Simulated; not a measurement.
Crystal: CdPbS2.

```xyz
4
Lattice="4.0916 0.0000 0.0000 0.0000 4.0916 0.0000 0.0000 0.0000 5.7944" Properties=species:S:1:pos:R:3 pbc="T T T"
Pb    2.0458    2.0458    2.8972
Cd    0.0000    0.0000    0.0000
S     2.0458    2.0458    0.0000
S     0.0000    0.0000    2.8972
```

The cell comes from a database or a generator and needn't be the stable form of this composition.

- Program: an electronic-structure code
- Task: single point
- Functional: PBEsol
- Potentials or basis: all-electron LAPW, scalar-relativistic
- Cutoff: 187 eV (chosen from the basis error)
- Basis error allowed: 0.001 eV/atom
- k mesh: 7 × 7 × 5
- Occupations: fermi-dirac, width 0.05 eV
- Spin: no spin polarisation

On this cell: pressure -3.7 GPa; largest force under 0.003 eV/Å; band gap on the k mesh none (metal or under the smearing width).

The same run follows on a disturbed copy (atoms moved at random, drawn with an rms of 0.05 Å):

```
CELL_PARAMETERS angstrom
4.09158 0.00000 0.00000
0.00000 4.09158 0.00000
0.00000 0.00000 5.79443
ATOMIC_POSITIONS crystal
Pb 0.49742 0.49649 0.50542
Cd 0.99755 0.00256 0.00431
S 0.49420 0.50344 0.99769
S 0.00320 0.99259 0.49949
```

What does the disturbed cell give?

The energy (extrapolated to zero smearing) moves by +0.7 meV/atom; pressure -3.7 GPa; largest force 0.086 eV/Å; band gap on the k mesh none (metal or under the smearing width).

Forces on the atoms (eV/Å):
```
Pb   0.029 -0.007 -0.080
Cd   0.006 -0.007  0.024
S    0.016 -0.029  0.068
S   -0.051  0.044 -0.012
```

Stress tensor (GPa, compression positive):
```
-3.59 -0.01 -0.01
-0.01 -3.60  0.01
-0.01  0.01 -3.81
```

Of two timed runs behind this (PBEsol single point; inputs of 4 atoms), the shorter needed 14 s of wall time and the longer 91 s, on 2 threads of Arm Neoverse V2. Launch command: `dft run input.yaml --threads 2 --pin off --max-ram 8192MiB --backend cpu --events-out ev --progress --plain --runs-dir out`. The hosts were shared with other jobs. The program was a development build.
